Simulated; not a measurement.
# FePt3: how settings move the results

Aim, for FePt3: sweep the smearing width on a coarse mesh, then see how the ratio of density to wavefunction cutoff moves the results.

Method: DFT PBE, scalar-relativistic, plane waves, PAW.

## Step 1: Starting point

The structure is cubic, space group Pm-3m (No. 221). Conventional cell: a = 3.864 Å, b = 3.864 Å, c = 3.864 Å, α = 90.00°, β = 90.00°, γ = 90.00°. Fe (site symmetry m-3m) is surrounded by 12 Pt at 2.73 Å. Around Pt (site symmetry 4/mmm) lie 4 Fe at 2.73 Å and 8 Pt at 2.73 Å.

As a file:

```cif
data_structure
_symmetry_space_group_name_H-M 'P 1'
_symmetry_Int_Tables_number 1
_cell_length_a 3.8640
_cell_length_b 3.8640
_cell_length_c 3.8640
_cell_angle_alpha 90.000
_cell_angle_beta 90.000
_cell_angle_gamma 90.000
_cell_volume 57.69
loop_
_atom_site_label
_atom_site_type_symbol
_atom_site_fract_x
_atom_site_fract_y
_atom_site_fract_z
_atom_site_occupancy
Fe1 Fe 0.00000 0.00000 0.00000 1
Pt1 Pt 0.00000 0.50000 0.50000 1
Pt2 Pt 0.50000 0.00000 0.50000 1
Pt3 Pt 0.50000 0.50000 0.00000 1
```

Source of the structure: the Crystallography Open Database. It is taken as it stands there.

## Step 2: The base input

Contents of input.yaml:

```yaml
crystal:
  lattice:
    - [3.864, 0.0, 0.0]
    - [0.0, 3.864, 0.0]
    - [0.0, 0.0, 3.864]
  atoms:
    - { symbol: Fe, position: [0.0, 0.0, 0.0], spin: 3.64 }
    - { symbol: Pt, position: [0.0, 0.5, 0.5], spin: 0.47 }
    - { symbol: Pt, position: [0.5, 0.0, 0.5], spin: 0.47 }
    - { symbol: Pt, position: [0.5, 0.5, 0.0], spin: 0.47 }
basis:
  ecutwfc: 420
kpoints:
  mp_grid: { grid: [12, 12, 12] }
hamiltonian:
  xc: pbe
scf:
  occupations: { method: gaussian, width: 0.1 }
output:
  forces: true
  stress: true
  eigenvalues: true
  populations: true
magnetization:
  spin_polarized: true
```

It was run beforehand and gave: -10512.5631 eV/atom at zero smearing, pressure 9.20 GPa, largest force 0.000 eV/Å, no gap on the mesh, site moments Fe +3.27, Pt +0.38 (×3) μB, in 11 SCF cycles and 15 s.

## Step 3: Smearing width on a coarse mesh set to Gaussian 0.01 eV

Contents of input.yaml:

```yaml
crystal:
  lattice:
    - [3.864, 0.0, 0.0]
    - [0.0, 3.864, 0.0]
    - [0.0, 0.0, 3.864]
  atoms:
    - { symbol: Fe, position: [0.0, 0.0, 0.0], spin: 3.6 }
    - { symbol: Pt, position: [0.0, 0.5, 0.5], spin: 0.42 }
    - { symbol: Pt, position: [0.5, 0.0, 0.5], spin: 0.42 }
    - { symbol: Pt, position: [0.5, 0.5, 0.0], spin: 0.42 }
basis:
  ecutwfc: 420
kpoints:
  mp_grid: { grid: [6, 6, 6] }
hamiltonian:
  xc: pbe
scf:
  occupations: { method: gaussian, width: 0.01 }
output:
  forces: true
  stress: true
  eigenvalues: true
  populations: true
magnetization:
  spin_polarized: true
```

The run is started by

```bash
$ dft run input.yaml --threads 1 --pin off --max-ram 2560MiB --backend cpu --events-out ev --progress --plain --runs-dir out
```

Output:

```text
Warning: RAYON_NUM_THREADS=1 ignored (pool sized by the plan → 1); use --threads N
Engine: dft, x86_64-unknown-linux-gnu
Pseudopotentials: kind: paw
Pseudopotential: Fe, paw, valence charge 16, recommended cutoff 420 eV (normal), Fe.paw
Pseudopotential: Pt, paw, valence charge 18, recommended cutoff 420 eV (normal), Pt.paw
Functional definition: PBE
  parameter kappa = 0.804
  parameter beta = 0.06672455060314922
  exchange = pbe_x(kappa = kappa, mu = beta*pi^2/3)
  correlation = pbe_c(beta = beta)
Crystal: 4 atoms, lattice volume = 57.691 Å³
Basis set: ecut = 420 eV, 1141 PW (Γ), exchange–correlation on 54×54×54 points (8 copies of the dense FFT grid, shifted against one another)
Bands: 45, of which v1, the nominal top of the filled ones, is band 35 counted from 1 (34 counted from 0)
Symmetry: 48 space group operations
Space group: Pm-3m (ITA 221), of the structure as read, at distance tolerance 3.9e-5 Å
Magnetic group: BNS 221.92 (UNI 1594), of the structure as read, at distance tolerance 3.9e-5 Å
k-points: 20 of 216
Non-local potential: Fe, projectors of the file, l = 0: 3, l = 1: 2, l = 2: 3, l = 3: 1
Non-local potential: Pt, projectors of the file, l = 0: 3, l = 1: 2, l = 2: 2, l = 3: 1
PAW form: soft (Blöchl's): semilocal exchange-correlation on the pseudo side does not see the compensation charge
PAW one-centre angular grid: Fe, 590 points (default); XC on 64 Gauss nodes
PAW one-centre angular grid: Pt, 590 points (default); XC on 64 Gauss nodes
Initial density: superposition of atomic densities (chi_scale 0.1, normalization cell)
Starting moments: Σ|m| = 4.86 μB on 4 of 4 sites
Initial wavefunctions: pseudopotential atomic-orbital guess
Functional: x = pbe(κ = 0.804, μ = 0.2195149727645171), c = pbe(β = 0.06672455060314922)
SCF iter   1: F=—  HF=-42050.577146 eV  |F-HF|=—  |Δ(HF+E_count)|=         —  Δρ=4.83e-2 (↑3.44e-2 ↓4.83e-2)  dr2=3.79e0  dr2_m=8.07e-2  M=4.641 μB ∫|m|=4.667 μB  β_m=0.30  ethr=3.10e-3  ⟨swp⟩=6.0  Hψ=6100  notcnv=0
Mixer restart at iter 1: flushing history
preconditioner: auto → Kerker (q_TF=auto, 2.818 Å⁻¹)  [metal: Δε(μ)=0.007 eV  Ē_g=9.486 eV  σ=0.010 eV  W_gap=0.38  n_scr=26 (ndim 8)  ℏωp=30.1 eV  f_vac=0.000  D(μ)=5.29/eV (n_scr^D=80)]
spin=Collinear: Kerker preconditioning applied to the charge; magnetization (m = ρ↑ − ρ↓) channel mixes plain (no charge-response kernel on spin).
SCF iter   2: F=—  HF=-42050.301162 eV  |F-HF|=—  |Δ(HF+E_count)|=   2.76e-1  Δρ=3.48e-2 (↑2.47e-2 ↓3.48e-2)  dr2=2.11e0  dr2_m=3.65e-2  M=4.611 μB ∫|m|=4.652 μB  β_m=0.65  ethr=3.10e-3  ⟨swp⟩=2.0  Hψ=2373  notcnv=0  defer=142
preconditioner: auto → Resta (q_TF=auto, 2.818 Å⁻¹)  ε∞=11.1  [insulator: Δε(μ)=0.018 eV  Ē_g=9.464 eV  σ=0.010 eV  W_gap=0.75  n_scr=26 (ndim 8)  ℏωp=30.1 eV  f_vac=0.000  D(μ)=8.88/eV (n_scr^D=146)  ε∞_Penn≈11.1]
spin=Collinear: Resta preconditioning applied to the charge; magnetization (m = ρ↑ − ρ↓) channel mixes plain (no charge-response kernel on spin).
SCF iter   3: F=—  HF=-42050.242217 eV  |F-HF|=—  |Δ(HF+E_count)|=   5.89e-2  Δρ=1.07e-2 (↑1.07e-2 ↓9.83e-3)  dr2=1.14e-1  dr2_m=1.51e-3  M=4.583 μB ∫|m|=4.702 μB  β_m=0.60  ethr=3.01e-3  ⟨swp⟩=2.6  Hψ=2868  notcnv=0  defer=147
SCF iter   4: F=—  HF=-42050.228925 eV  |F-HF|=—  |Δ(HF+E_count)|=   1.33e-2  Δρ=4.59e-3 (↑3.72e-3 ↓4.59e-3)  dr2=3.51e-2  dr2_m=8.32e-4  M=4.522 μB ∫|m|=4.652 μB  β_m=0.65  ethr=1.62e-4  ⟨swp⟩=2.8  Hψ=3692  notcnv=0  defer=147
SCF iter   5: F=—  HF=-42050.228036 eV  |F-HF|=—  |Δ(HF+E_count)|=   8.89e-4  Δρ=2.21e-3 (↑1.23e-3 ↓2.21e-3)  dr2=1.89e-3  dr2_m=8.58e-4  M=4.549 μB ∫|m|=4.687 μB  β_m=0.82  ethr=5.01e-5  ⟨swp⟩=2.1  Hψ=2290  notcnv=0  defer=148
SCF iter   6: F=—  HF=-42050.229975 eV  |F-HF|=—  |Δ(HF+E_count)|=   1.94e-3  Δρ=1.49e-3 (↑5.10e-4 ↓1.49e-3)  dr2=1.50e-3  dr2_m=2.28e-4  M=4.570 μB ∫|m|=4.710 μB  β_m=0.91  ethr=2.71e-6  ⟨swp⟩=2.9  Hψ=3123  notcnv=0  defer=148
SCF iter   7: F=—  HF=-42050.230268 eV  |F-HF|=—  |Δ(HF+E_count)|=   2.93e-4  Δρ=4.44e-4 (↑1.83e-4 ↓4.44e-4)  dr2=6.98e-5  dr2_m=3.92e-5  M=4.565 μB ∫|m|=4.707 μB  β_m=0.96  ethr=2.14e-6  ⟨swp⟩=2.0  Hψ=3104  notcnv=0  defer=148
SCF iter   8: F=—  HF=-42050.230278 eV  |F-HF|=—  |Δ(HF+E_count)|=   1.06e-5  Δρ=5.33e-5 (↑3.97e-5 ↓5.33e-5)  dr2=8.88e-7  dr2_m=5.66e-7  M=4.565 μB ∫|m|=4.707 μB  β_m=0.98  ethr=9.97e-8  ⟨swp⟩=2.0  Hψ=2250  notcnv=0  defer=148
SCF iter   9: F=—  HF=-42050.230280 eV  |F-HF|=—  |Δ(HF+E_count)|=   1.44e-6  Δρ=1.79e-5 (↑9.93e-6 ↓1.79e-5)  dr2=3.31e-7  dr2_m=3.32e-8  M=4.564 μB ∫|m|=4.706 μB  β_m=0.99  ethr=1.27e-9  ⟨swp⟩=2.1  Hψ=3013  notcnv=0  defer=148
SCF iter  10: F=—  HF=-42050.230280 eV  |F-HF|=—  |Δ(HF+E_count)|=   3.97e-8  Δρ=5.66e-6 (↑1.94e-6 ↓5.66e-6)  dr2=1.54e-8  dr2_m=5.96e-9  M=4.564 μB ∫|m|=4.706 μB  β_m=0.99  ethr=4.72e-10  ⟨swp⟩=2.2  Hψ=2486  notcnv=0  defer=148
SCF iter  11: F=-42050.230280 eV  HF=-42050.230280 eV  |F-HF|=4.37e-8  |Δ(HF+E_count)|=   5.51e-9  Δρ=8.04e-6 (↑1.45e-6 ↓8.04e-6)  dr2=4.84e-8  dr2_m=9.05e-9  M=4.564 μB ∫|m|=4.706 μB  ethr=2.21e-11  ⟨swp⟩=7.2  Hψ=6046  notcnv=0
SCF 1 converged in 11 iterations: F = -42050.230280 eV  dr2 = 4.84e-8
SCF converged after 11 iterations
Magnetization: 4.5636 μB (37.2818 up, 32.7182 down)
Absolute magnetization: 4.7065 μB (∫|ρ↑−ρ↓|, with the PAW one-centre terms)
Spin contamination: 0.0791 ħ² per cell (⟨S²⟩ above its minimum at these occupations)
Per-site moments (μB) at R_I (Å): [(3.32214098910163, 1.127057498533238), (0.4253328134461564, 1.127057498533238), (0.42533281344615637, 1.127057498533238), (0.42533281344615725, 1.127057498533238)]
Free energy (F): -42050.230280 eV
Harris-Foulkes:  -42050.230280 eV  (|F-HF|=4.37e-8)
Internal energy: -42050.229989 eV  (E = F + TS)
E sigma→0 (E₀):  -42050.230134 eV
Entropy (-TS):   -0.000291 eV (-0.073 meV/atom)
Fermi energy:    22.259682 eV
--- Per-component energies (eV) ---
  E_band       = -623.098313
  E_kinetic    = 2260.338395
  E_local      = -6564.493687  (includes V_loc(G=0)·N_el)
  E_nonlocal   = 822.381960
  E_hartree    = 2543.791152
  E_xc         = -903.841936
  E_vxc        = -1061.144185  (∫ρ·V_xc dr)
  E_paw        = -29730.614915  (= ΣΔE_a)
  E_vpaw       = -1167.759636  (= ΣTr[D̂ρ^β])
  E_aug_tail   = 0.001453  (compensation charges beyond the density's cutoff)
  E_ewald      = -10477.792411
  E_smearing   = -0.000291  (= −TS)
  E_closure    = 0.000000  (closes the sum)
  Σ components = -42050.230280   (vs F -42050.230280, Δ=0.00e0)
--- Forces (eV/Å), atoms counted from 1 ---
  atom   1  Fe    -0.00000000     0.00000000    -0.00000000
  atom   2  Pt     0.00000000     0.00000000     0.00000000
  atom   3  Pt    -0.00000000    -0.00000000     0.00000000
  atom   4  Pt    -0.00000000    -0.00000000     0.00000000
  max |Σ_I F_I| component: 6.23e-29 eV/Å
--- Stress (GPa, compression-positive) ---
        9.750821      -0.000000       0.000000
       -0.000000       9.750821       0.000000
        0.000000       0.000000       9.750821
  P = ⅓ Tr σ = 9.7508 GPa (97.508 kbar)
--- Band table (eV; the first three rows and the last of 40) ---
  k-point 0 ↑: bands = ["-76.4648", "-76.4234", "-76.4234", "-67.4237", "-33.4561", "-33.4561", "-33.4561", "-30.8989", "-30.8989", "-30.8989", "-30.6535", "-30.6535", "-30.6535", "-30.5279", "-30.5279", "-30.5279", "12.0821", "14.8318", "15.4476", "15.4476", "15.6772", "15.6772", "15.6772", "18.3550", "18.3550", "18.3550", "19.7709", "19.7709", "21.2240", "21.2240", "21.2240", "21.4084", "21.4084", "22.2266", "22.7174", "22.7174", "22.7174", "23.8151", "23.8151", "23.8151", "30.6897", "30.6897", "31.9230", "33.0748", "33.0748"]
  k-point 1 ↑: bands = ["-76.4624", "-76.4259", "-76.4234", "-67.4237", "-33.4556", "-33.4556", "-33.4555", "-30.8858", "-30.8858", "-30.8761", "-30.6575", "-30.6575", "-30.6545", "-30.5547", "-30.5381", "-30.5381", "12.4481", "15.0667", "15.5581", "15.7231", "15.8119", "15.8937", "15.8937", "18.1628", "18.5071", "18.5071", "19.5970", "19.8185", "20.4479", "20.4479", "21.0206", "21.2060", "21.3244", "21.7291", "21.7291", "21.9062", "22.3438", "22.7184", "25.4098", "25.4098", "30.4751", "30.5267", "33.1144", "33.1144", "33.2178"]
  k-point 2 ↑: bands = ["-76.4560", "-76.4322", "-76.4234", "-67.4238", "-33.4547", "-33.4547", "-33.4543", "-30.8549", "-30.8549", "-30.8124", "-30.6698", "-30.6698", "-30.6565", "-30.6265", "-30.5587", "-30.5587", "13.4534", "15.5061", "15.8269", "16.1743", "16.4107", "16.5279", "16.5279", "17.6850", "18.9386", "18.9386", "18.9826", "18.9826", "19.1789", "19.9289", "19.9353", "20.3041", "20.7096", "20.7096", "20.8237", "21.1748", "21.4121", "22.7202", "27.6595", "27.6595", "29.6704", "30.1847", "31.9573", "31.9573", "32.7689"]
  k-point 19 ↓: bands = ["-76.1831", "-76.1831", "-76.1831", "-63.6266", "-30.7359", "-30.5561", "-30.5561", "-30.5561", "-30.2571", "-30.2571", "-30.2139", "-30.2139", "-30.2139", "-29.7194", "-29.7194", "-29.7194", "15.3312", "15.3618", "15.3618", "15.3618", "18.3740", "18.3740", "18.3740", "19.2585", "19.2585", "19.2585", "20.0207", "20.0207", "21.5630", "21.5630", "21.5630", "21.7812", "22.5891", "22.5891", "22.5891", "23.1198", "23.1198", "23.1198", "23.3701", "23.3701", "28.0494", "28.0494", "28.0494", "29.8766", "37.0274"]
--- Löwdin populations: 4 sites ---
  site symbol       q [e]    m [muB]
     0     Fe     15.4190     3.2808
     1     Pt     17.9605     0.4525
     2     Pt     17.9605     0.4525
     3     Pt     17.9605     0.4525
  spilling = 0.009992 (of n_electrons = 70.000000)
```

Wall time 3.3 s (1 thread of AMD EPYC 9R45 (Zen 5), shared host); peak memory 0.46 GiB.

Read-out: -10512.5575 eV/atom at zero smearing, pressure 9.75 GPa and no gap on the mesh. Site moments in spheres: Fe +3.32, Pt +0.43 (×3) μB; cell moment 4.56 μB.

## Step 4: Smearing width on a coarse mesh: Gaussian 0.05 eV

input.yaml: that of step 3 with these lines changed.

```diff
@@ -17,3 +17,3 @@
 scf:
-  occupations: { method: gaussian, width: 0.01 }
+  occupations: { method: gaussian, width: 0.05 }
 output:
```

The run is started by

```bash
$ dft run input.yaml --threads 1 --pin off --max-ram 2560MiB --backend cpu --events-out ev --progress --plain --runs-dir out
```

Output:

```text
Warning: RAYON_NUM_THREADS=1 ignored (pool sized by the plan → 1); use --threads N
[... 9 set-up lines as earlier in the session ...]
Crystal: 4 atoms, lattice volume = 57.691 Å³
Basis set: ecut = 420 eV, 1141 PW (Γ), exchange–correlation on 54×54×54 points (8 copies of the dense FFT grid, shifted against one another)
Bands: 45, of which v1, the nominal top of the filled ones, is band 35 counted from 1 (34 counted from 0)
[... 2 set-up lines as earlier in the session ...]
Magnetic group: BNS 221.92 (UNI 1594), of the structure as read, at distance tolerance 3.9e-5 Å
k-points: 20 of 216
[... 6 set-up lines as earlier in the session ...]
Starting moments: Σ|m| = 4.86 μB on 4 of 4 sites
[... 2 set-up lines as earlier in the session ...]
SCF iter   1: F=—  HF=-42050.562378 eV  |F-HF|=—  |Δ(HF+E_count)|=         —  Δρ=4.77e-2 (↑3.53e-2 ↓4.77e-2)  dr2=3.84e0  dr2_m=7.32e-2  M=4.581 μB ∫|m|=4.610 μB  β_m=0.30  ethr=3.10e-3  ⟨swp⟩=6.2  Hψ=6053  notcnv=0  defer=4
Mixer restart at iter 1: flushing history
preconditioner: auto → Kerker (q_TF=auto, 2.818 Å⁻¹)  [metal: Δε(μ)=0.018 eV  Ē_g=9.485 eV  σ=0.050 eV  W_gap=0.20  n_scr=26 (ndim 8)  ℏωp=30.1 eV  f_vac=0.000  D(μ)=5.55/eV (n_scr^D=80)]
spin=Collinear: Kerker preconditioning applied to the charge; magnetization (m = ρ↑ − ρ↓) channel mixes plain (no charge-response kernel on spin).
SCF iter   2: F=—  HF=-42050.299834 eV  |F-HF|=—  |Δ(HF+E_count)|=   2.63e-1  Δρ=3.45e-2 (↑2.50e-2 ↓3.45e-2)  dr2=2.12e0  dr2_m=3.31e-2  M=4.571 μB ∫|m|=4.613 μB  β_m=0.65  ethr=3.10e-3  ⟨swp⟩=2.0  Hψ=2366  notcnv=0  defer=141
SCF iter   3: F=—  HF=-42050.248478 eV  |F-HF|=—  |Δ(HF+E_count)|=   5.14e-2  Δρ=9.91e-3 (↑9.91e-3 ↓7.62e-3)  dr2=7.61e-2  dr2_m=3.16e-3  M=4.554 μB ∫|m|=4.670 μB  β_m=0.64  ethr=3.03e-3  ⟨swp⟩=2.4  Hψ=2836  notcnv=0  defer=144
SCF iter   4: F=—  HF=-42050.233191 eV  |F-HF|=—  |Δ(HF+E_count)|=   1.53e-2  Δρ=4.44e-3 (↑4.20e-3 ↓4.44e-3)  dr2=4.72e-2  dr2_m=7.43e-4  M=4.525 μB ∫|m|=4.656 μB  β_m=0.65  ethr=1.09e-4  ⟨swp⟩=2.4  Hψ=3700  notcnv=0  defer=137
SCF iter   5: F=—  HF=-42050.227690 eV  |F-HF|=—  |Δ(HF+E_count)|=   5.50e-3  Δρ=4.07e-3 (↑1.11e-3 ↓4.07e-3)  dr2=5.77e-3  dr2_m=2.87e-3  M=4.566 μB ∫|m|=4.707 μB  β_m=0.83  ethr=6.75e-5  ⟨swp⟩=2.0  Hψ=2306  notcnv=0  defer=137
SCF iter   6: F=—  HF=-42050.232108 eV  |F-HF|=—  |Δ(HF+E_count)|=   4.42e-3  Δρ=2.21e-3 (↑6.36e-4 ↓2.21e-3)  dr2=4.22e-3  dr2_m=4.48e-4  M=4.585 μB ∫|m|=4.727 μB  β_m=0.91  ethr=8.25e-6  ⟨swp⟩=2.0  Hψ=2276  notcnv=0  defer=137
SCF iter   7: F=—  HF=-42050.232505 eV  |F-HF|=—  |Δ(HF+E_count)|=   3.98e-4  Δρ=4.92e-4 (↑1.42e-4 ↓4.92e-4)  dr2=9.52e-5  dr2_m=3.72e-5  M=4.577 μB ∫|m|=4.720 μB  β_m=0.96  ethr=6.03e-6  ⟨swp⟩=2.4  Hψ=2967  notcnv=0  defer=137
SCF iter   8: F=—  HF=-42050.232541 eV  |F-HF|=—  |Δ(HF+E_count)|=   3.53e-5  Δρ=5.89e-5 (↑4.84e-5 ↓5.89e-5)  dr2=2.22e-6  dr2_m=3.72e-7  M=4.576 μB ∫|m|=4.720 μB  β_m=0.98  ethr=1.36e-7  ⟨swp⟩=1.8  Hψ=2260  notcnv=0  defer=137
SCF iter   9: F=—  HF=-42050.232542 eV  |F-HF|=—  |Δ(HF+E_count)|=   1.38e-6  Δρ=3.31e-5 (↑1.38e-5 ↓3.31e-5)  dr2=1.33e-6  dr2_m=1.02e-7  M=4.576 μB ∫|m|=4.720 μB  β_m=0.99  ethr=3.17e-9  ⟨swp⟩=2.0  Hψ=3039  notcnv=0  defer=137
SCF iter  10: F=—  HF=-42050.232542 eV  |F-HF|=—  |Δ(HF+E_count)|=   5.95e-8  Δρ=8.22e-6 (↑3.38e-6 ↓8.22e-6)  dr2=5.32e-8  dr2_m=1.13e-8  M=4.576 μB ∫|m|=4.720 μB  β_m=0.99  ethr=1.90e-9  ⟨swp⟩=1.8  Hψ=2144  notcnv=0  defer=137
SCF iter  11: F=-42050.232542 eV  HF=-42050.232542 eV  |F-HF|=1.26e-8  |Δ(HF+E_count)|=  1.96e-10  Δρ=4.29e-6 (↑1.09e-6 ↓4.29e-6)  dr2=1.60e-8  dr2_m=2.04e-9  M=4.576 μB ∫|m|=4.720 μB  ethr=7.60e-11  ⟨swp⟩=7.4  Hψ=6523  notcnv=0
SCF 1 converged in 11 iterations: F = -42050.232542 eV  dr2 = 1.60e-8
SCF converged after 11 iterations
Magnetization: 4.5760 μB (37.2880 up, 32.7120 down)
Absolute magnetization: 4.7206 μB (∫|ρ↑−ρ↓|, with the PAW one-centre terms)
Spin contamination: 0.0810 ħ² per cell (⟨S²⟩ above its minimum at these occupations)
Per-site moments (μB) at R_I (Å): [(3.3162453615380385, 1.127057498533238), (0.43177646998326435, 1.127057498533238), (0.4317764699832646, 1.127057498533238), (0.43177646998326447, 1.127057498533238)]
Free energy (F): -42050.232542 eV
Harris-Foulkes:  -42050.232542 eV  (|F-HF|=1.26e-8)
Internal energy: -42050.227594 eV  (E = F + TS)
E sigma→0 (E₀):  -42050.230068 eV
Entropy (-TS):   -0.004948 eV (-1.237 meV/atom)
Fermi energy:    22.271757 eV
--- Per-component energies (eV) ---
  E_band       = -623.023312
  E_kinetic    = 2260.378001
  E_local      = -6564.599192  (includes V_loc(G=0)·N_el)
  E_nonlocal   = 822.381962
  E_hartree    = 2543.860898
  E_xc         = -903.843238
  E_vxc        = -1061.145839  (∫ρ·V_xc dr)
  E_paw        = -29730.615067  (= ΣΔE_a)
  E_vpaw       = -1167.758677  (= ΣTr[D̂ρ^β])
  E_aug_tail   = 0.001453  (compensation charges beyond the density's cutoff)
  E_ewald      = -10477.792411
  E_smearing   = -0.004948  (= −TS)
  E_closure    = 0.000000  (closes the sum)
  Σ components = -42050.232542   (vs F -42050.232542, Δ=0.00e0)
--- Forces (eV/Å), atoms counted from 1 ---
  atom   1  Fe    -0.00000000     0.00000000     0.00000000
  atom   2  Pt     0.00000000     0.00000000     0.00000000
  atom   3  Pt     0.00000000    -0.00000000     0.00000000
  atom   4  Pt     0.00000000    -0.00000000     0.00000000
  max |Σ_I F_I| component: 3.29e-28 eV/Å
--- Stress (GPa, compression-positive) ---
        9.746862       0.000000       0.000000
       -0.000000       9.746862       0.000000
        0.000000       0.000000       9.746862
  P = ⅓ Tr σ = 9.7469 GPa (97.469 kbar)
--- Band table (eV; the first three rows and the last of 40) ---
  k-point 0 ↑: bands = ["-76.4659", "-76.4246", "-76.4246", "-67.4172", "-33.4497", "-33.4497", "-33.4497", "-30.9004", "-30.9004", "-30.9004", "-30.6556", "-30.6556", "-30.6556", "-30.5294", "-30.5294", "-30.5294", "12.0822", "14.8320", "15.4474", "15.4474", "15.6762", "15.6762", "15.6762", "18.3560", "18.3560", "18.3560", "19.7743", "19.7743", "21.2257", "21.2257", "21.2257", "21.4090", "21.4090", "22.2233", "22.7145", "22.7145", "22.7145", "23.8155", "23.8155", "23.8155", "30.6887", "30.6887", "31.9243", "33.0758", "33.0758"]
  k-point 1 ↑: bands = ["-76.4635", "-76.4270", "-76.4245", "-67.4172", "-33.4492", "-33.4492", "-33.4491", "-30.8872", "-30.8872", "-30.8775", "-30.6596", "-30.6596", "-30.6566", "-30.5562", "-30.5396", "-30.5396", "12.4482", "15.0670", "15.5578", "15.7231", "15.8109", "15.8928", "15.8928", "18.1638", "18.5080", "18.5080", "19.6005", "19.8220", "20.4489", "20.4489", "21.0213", "21.2078", "21.3247", "21.7274", "21.7274", "21.9031", "22.3439", "22.7154", "25.4097", "25.4097", "30.4756", "30.5257", "33.1150", "33.1150", "33.2186"]
  k-point 2 ↑: bands = ["-76.4572", "-76.4333", "-76.4245", "-67.4172", "-33.4483", "-33.4483", "-33.4479", "-30.8563", "-30.8563", "-30.8138", "-30.6719", "-30.6719", "-30.6586", "-30.6280", "-30.5603", "-30.5603", "13.4534", "15.5064", "15.8265", "16.1730", "16.4113", "16.5271", "16.5271", "17.6861", "18.9413", "18.9413", "18.9811", "18.9811", "19.1828", "19.9289", "19.9385", "20.3044", "20.7087", "20.7087", "20.8219", "21.1768", "21.4109", "22.7172", "27.6596", "27.6596", "29.6713", "30.1835", "31.9575", "31.9575", "32.7688"]
  k-point 19 ↓: bands = ["-76.1804", "-76.1804", "-76.1804", "-63.6268", "-30.7306", "-30.5543", "-30.5543", "-30.5543", "-30.2518", "-30.2518", "-30.2120", "-30.2120", "-30.2120", "-29.7195", "-29.7195", "-29.7195", "15.3311", "15.3643", "15.3643", "15.3643", "18.3765", "18.3765", "18.3765", "19.2599", "19.2599", "19.2599", "20.0204", "20.0204", "21.5621", "21.5621", "21.5621", "21.7819", "22.5928", "22.5928", "22.5928", "23.1214", "23.1214", "23.1214", "23.3688", "23.3688", "28.0520", "28.0520", "28.0520", "29.8763", "37.0274"]
--- Löwdin populations: 4 sites ---
  site symbol       q [e]    m [muB]
     0     Fe     15.4194     3.2740
     1     Pt     17.9604     0.4590
     2     Pt     17.9604     0.4590
     3     Pt     17.9604     0.4590
  spilling = 0.009991 (of n_electrons = 70.000000)
```

Wall time 3.2 s (1 thread of AMD EPYC 9R45 (Zen 5), shared host); peak memory 0.46 GiB.

Read-out: -10512.5575 eV/atom at zero smearing, pressure 9.75 GPa and no gap on the mesh. Site moments in spheres: Fe +3.32, Pt +0.43 (×3) μB; cell moment 4.58 μB.

[end of part 1 of 4]
